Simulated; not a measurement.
# NbC: response to strain

NbC is deformed so: equal xy, yz and zx engineering shear strains of +2 %. What stress and forces result, by LAPW, PAW and all-electron datasets made for the crystal?

Method: DFT PBEsol, scalar-relativistic.

## Step 1: The structure to begin with

The structure is cubic, space group Fm-3m (No. 225). Conventional cell: a = 4.400 Å, b = 4.400 Å, c = 4.400 Å, α = 90.00°, β = 90.00°, γ = 90.00°. Nb (site symmetry m-3m) has 6 C at 2.20 Å as nearest neighbours. C (site symmetry m-3m) has 6 Nb at 2.20 Å as nearest neighbours.

Structure file:

```cif
data_structure
_symmetry_space_group_name_H-M 'P 1'
_symmetry_Int_Tables_number 1
_cell_length_a 3.1113
_cell_length_b 3.1113
_cell_length_c 3.1113
_cell_angle_alpha 60.000
_cell_angle_beta 60.000
_cell_angle_gamma 60.000
_cell_volume 21.30
loop_
_atom_site_label
_atom_site_type_symbol
_atom_site_fract_x
_atom_site_fract_y
_atom_site_fract_z
_atom_site_occupancy
Nb1 Nb 0.00000 0.00000 0.00000 1
C1 C 0.50000 0.50000 0.50000 1
```

Atoms are numbered in the order of the input: Nb1, C2.

## Step 2: After the deformation

Space group Fm-3m before, R-3m after.

## Step 3: Full-potential LAPW

Contents of input.yaml:

```yaml
crystal:
  lattice:
    - [0.044, 2.222, 2.222]
    - [2.222, 0.044, 2.222]
    - [2.222, 2.222, 0.044]
  atoms:
    - { symbol: Nb, position: [0.0, 0.0, 0.0] }
    - { symbol: C, position: [0.5, 0.5, 0.5] }
kpoints:
  mp_grid: { grid: [14, 14, 14] }
  band_path:
    path:
      - [0.0, 0.0, 0.0]
      - [0.5, 0.5, 0.5]
      - [0.2451701269, 0.5, 0.7548298731]
      - [-0.2451701269, 0.2451701269, 0.5]
      - [0.0, 0.0, 0.5]
      - [0.0, 0.0, 0.0]
      - [-0.3725850634, 0.0, 0.3725850634]
      - [0.0, 0.3725850634, 0.6274149366]
      - [0.0, 0.5, 0.5]
    npoints: 5
scf:
  occupations: { method: fermi_dirac, width: 0.08 }
hamiltonian:
  xc: pbesol
  pseudopotentials: { kind: all_electron, lapw: { basis_error: 0.00025 } }
output:
  forces: true
  stress: true
  eigenvalues: true
```

Started as:

```sh
> dft run input.yaml --threads 1 --pin off --max-ram 3072MiB --backend cpu --events-out ev --progress --plain --runs-dir out
```

Log, shortened:

```text
LAPW: plane waves up to 9.514 Å⁻¹, error target 2.5e-4 eV per atom; small_component_spin mean_spin; C in spheres of 0.974 Å, 6 of its electrons in bands, Dirac shells []; Nb in spheres of 1.226 Å, 31 of its electrons in bands, Dirac shells []
[...]
Pseudopotentials: kind: all_electron
Pseudopotential: Nb, LAPW, valence charge 31, Koelling and Harmon's equation, gaussian nucleus
Pseudopotential: C, LAPW, valence charge 6, Koelling and Harmon's equation, gaussian nucleus
Functional definition: PBEsol
[...]
Crystal: 2 atoms, lattice volume = 21.290 Å³
Basis set: ecut = 344.90018771005333 eV, 325 PW (Γ), exchange–correlation at level 2
Bands: 23, of which v1, the nominal top of the filled ones, is band 19 counted from 1 (18 counted from 0)
Symmetry: 12 space group operations
Space group: R-3m (ITA 166), of the structure as read, at distance tolerance 2.8e-5 Å
k-points: 288 of 2744
[...]
SCF iter   1: F=—  HF=-104926.305560 eV  |F-HF|=—  |Δ(HF+E_count)|=         —  Δρ=1.81e-1  dr2=8.84e0  ethr=2.39e-2  ⟨swp⟩=2.0  Hψ=42311  notcnv=0
[...]
the basis was enlarged: its passes take 244.2 KiB over the memory plan, 1 of 1 planned eigensolver slots
[...]
SCF iter  10: F=-104922.736374 eV  HF=-104922.736374 eV  |F-HF|=3.73e-9  |Δ(HF+E_count)|=   4.92e-8  Δρ=5.84e-6  dr2=7.21e-9  ethr=4.70e-10  ⟨swp⟩=2.0  Hψ=21557  notcnv=0
[...]
NSCF: frozen V_eff on 41 k-points
SCF converged after 10 iterations
Free energy (F): -104922.736374 eV
[...]
E sigma→0 (E₀):  -104922.729593 eV
Entropy (-TS):   -0.013562 eV (-6.781 meV/atom)
Fermi energy:    21.620630 eV
[...]
--- Forces (eV/Å), atoms counted from 1 ---
  atom   1  Nb    -0.00000000     0.00000000     0.00000000
  atom   2  C     -0.00000000     0.00000000    -0.00000000
[...]
--- Stress (GPa, compression-positive) ---
       11.741681      -3.691484      -3.691484
       -3.691484      11.741681      -3.691484
       -3.691484      -3.691484      11.741681
  P = ⅓ Tr σ = 11.7417 GPa (117.417 kbar)
--- Band table (eV; the first three rows and the last of 288) ---
[...]
```

Run time: 40 s. Hardware: 1 thread of Intel Xeon 6975P-C (Granite Rapids), shared host; peak memory 1 GiB.

Result: pressure 11.74 GPa; no gap.

## Step 4: PAW on the default files

Contents of input.yaml:

```yaml
crystal:
  lattice:
    - [0.044, 2.222, 2.222]
    - [2.222, 0.044, 2.222]
    - [2.222, 2.222, 0.044]
  atoms:
    - { symbol: Nb, position: [0.0, 0.0, 0.0] }
    - { symbol: C, position: [0.5, 0.5, 0.5] }
kpoints:
  mp_grid: { grid: [14, 14, 14] }
scf:
  occupations: { method: fermi_dirac, width: 0.08 }
hamiltonian:
  xc: pbesol
  pseudopotentials: { kind: paw }
output:
  forces: true
  stress: true
  eigenvalues: true
  efg: { contact_densities: true }
```

Started as:

```sh
> dft run input.yaml --threads 1 --pin off --max-ram 3072MiB --backend cpu --events-out ev --progress --plain --runs-dir out
```

Log, shortened:

```text
Nb: output.efg is read without spin–orbit coupling, which moves field gradients at and beside such atoms by some per cent and up to a factor of two; PAW files take it under magnetization.noncollinear and magnetization.spin_orbit
[...]
Pseudopotentials: kind: paw
Pseudopotential: Nb, paw, valence charge 13, recommended cutoff 420 eV (normal)
Pseudopotential: C, paw, valence charge 4, recommended cutoff 420 eV (normal)
Functional definition: PBEsol
[...]
Crystal: 2 atoms, lattice volume = 21.290 Å³
Basis set: ecut = 420 eV, 411 PW (Γ), exchange–correlation on 48×48×48 points (8 copies of the dense FFT grid, shifted against one another)
Bands: 13, of which v1, the nominal top of the filled ones, is band 9 counted from 1 (8 counted from 0)
Symmetry: 12 space group operations
Space group: R-3m (ITA 166), of the structure as read, at distance tolerance 2.8e-5 Å
k-points: 288 of 2744
[...]
  atom   1  Nb    -0.00000000    -0.00000000     0.00000000
  atom   2  C     -0.00000000     0.00000000     0.00000000
[...]
--- Stress (GPa, compression-positive) ---
       11.796649      -3.689167      -3.689167
       -3.689167      11.796649      -3.689167
       -3.689167      -3.689167      11.796649
  P = ⅓ Tr σ = 11.7966 GPa (117.966 kbar)
--- PAW observables at the nuclei: V_zz in 10²¹ V/m², potentials from the cell's mean, atoms counted from 1 ---
  atom   1  Nb V_zz =    +0.401378   η = 0.0000   by run symmetry: allowed
            electrostatic potential = -6145.661955 V   contact ρ = 540033.937058 e/Å³
  atom   2  C  V_zz =    +0.020410   η = 0.0000   by run symmetry: allowed
            electrostatic potential = -427.418880 V   contact ρ = 862.174307 e/Å³
--- Band table (eV; the first three rows and the last of 288) ---
  k-point 0: bands = ["-35.8418", "-11.5893", "-11.5348", "-11.5348", "6.0253", "17.9901", "18.3974", "18.3974", "19.2904", "19.5177", "19.5177", "20.0913", "20.0913", "27.8807", "29.5571", "42.5107", "42.8554"]
[...]
```

Run time: 3.9 s. Hardware: 1 thread of Intel Xeon 6975P-C (Granite Rapids), shared host; peak memory 0.44 GiB.

In short: pressure 11.80 GPa; no gap; Vzz Nb1 0.40 (η = 0.00), C2 0.02 (η = 0.00) (10²¹ V/m²).

## Step 5: All-electron PAW on datasets made for the crystal

Changes to input.yaml since step 4:

```diff
@@ -14,3 +14,3 @@
   xc: pbesol
-  pseudopotentials: { kind: paw }
+  pseudopotentials: { kind: all_electron, datasets: crystal }
 output:
```

Started as:

```sh
> dft run input.yaml --threads 1 --pin off --max-ram 3072MiB --backend cpu --events-out ev --progress --plain --runs-dir out
```

Log, shortened:

```text
[...]
band count auto-derived: 15 (N_el = 17.0; filled up to band 9; 13 by the electrons, moments and atoms)
Nb: output.efg is read without spin–orbit coupling, which moves field gradients at and beside such atoms by some per cent and up to a factor of two; PAW files take it under magnetization.noncollinear and magnetization.spin_orbit
[...]
Pseudopotentials: kind: all_electron
Pseudopotential: Nb, paw, valence charge 13, recommended cutoff 340 eV (normal), Koelling and Harmon's equation, gaussian nucleus
Pseudopotential: C, paw, valence charge 4, recommended cutoff 340 eV (normal), Koelling and Harmon's equation, gaussian nucleus
Functional definition: PBEsol
[...]
Crystal: 2 atoms, lattice volume = 21.290 Å³
Basis set: ecut = 340 eV, 307 PW (Γ), exchange–correlation on 40×40×40 points (8 copies of the dense FFT grid, shifted against one another)
[...]
--- Forces (eV/Å), atoms counted from 1 ---
  atom   1  Nb     0.00000000     0.00000000    -0.00000000
  atom   2  C     -0.00000000    -0.00000000    -0.00000000
[...]
--- Stress (GPa, compression-positive) ---
       11.741505      -3.691674      -3.691674
       -3.691674      11.741505      -3.691674
       -3.691674      -3.691674      11.741505
  P = ⅓ Tr σ = 11.7415 GPa (117.415 kbar)
--- PAW observables at the nuclei: V_zz in 10²¹ V/m², potentials from the cell's mean, atoms counted from 1 ---
  atom   1  Nb V_zz =    +0.401908   η = 0.0000   by run symmetry: allowed
            electrostatic potential = -6143.814278 V   contact ρ = 540088.748317 e/Å³
  atom   2  C  V_zz =    +0.015576   η = 0.0000   by run symmetry: allowed
            electrostatic potential = -426.631197 V   contact ρ = 862.321993 e/Å³
--- Band table (eV; the first three rows and the last of 288) ---
  k-point 0: bands = ["-33.9363", "-9.6796", "-9.6250", "-9.6250", "7.9316", "19.8956", "20.3032", "20.3032", "21.1948", "21.4229", "21.4229", "21.9949", "21.9949", "29.8018"]
[...]
```

It took 14 s on 1 thread of Intel Xeon 6975P-C (Granite Rapids), shared host; peak memory 0.69 GiB.

Result: pressure 11.74 GPa; no gap; Vzz Nb1 0.40 (η = 0.00), C2 0.02 (η = 0.00) (10²¹ V/m²).

## Step 6: Stress and forces compared

Stress (GPa, compression positive):

| method | xx | yy | zz | yz | xz | xy |
| --- | --- | --- | --- | --- | --- | --- |
| LAPW | 11.74 | 11.74 | 11.74 | -3.69 | -3.69 | -3.69 |
| PAW | 11.80 | 11.80 | 11.80 | -3.69 | -3.69 | -3.69 |
| crystal datasets | 11.74 | 11.74 | 11.74 | -3.69 | -3.69 | -3.69 |

| method | pressure (GPa) | Vzz Nb1 (10²¹ V/m²) | Vzz C2 (10²¹ V/m²) | SCF cycles, all passes |
| --- | --- | --- | --- | --- |
| LAPW | 11.74 | – | – | 10 |
| PAW | 11.80 | 0.40 | 0.02 | 6 |
| crystal datasets | 11.74 | 0.40 | 0.02 | 9 |

## Step 7: Outcome

| quantity | value |
| --- | --- |
| pressure | LAPW 11.74, PAW 11.80, crystal datasets 11.74 GPa |
| largest shear or deviatoric stress (LAPW) | 3.69 GPa |

The largest part of the stress beyond the pressure is 3.69 GPa in size; the atoms are carried along and not relaxed. No run of the undeformed cell stands beside it, so the pressure holds what the given cell had before the change. PAW: stress within 0.05 GPa of LAPW. Crystal datasets: stress within 0.01 GPa of LAPW.
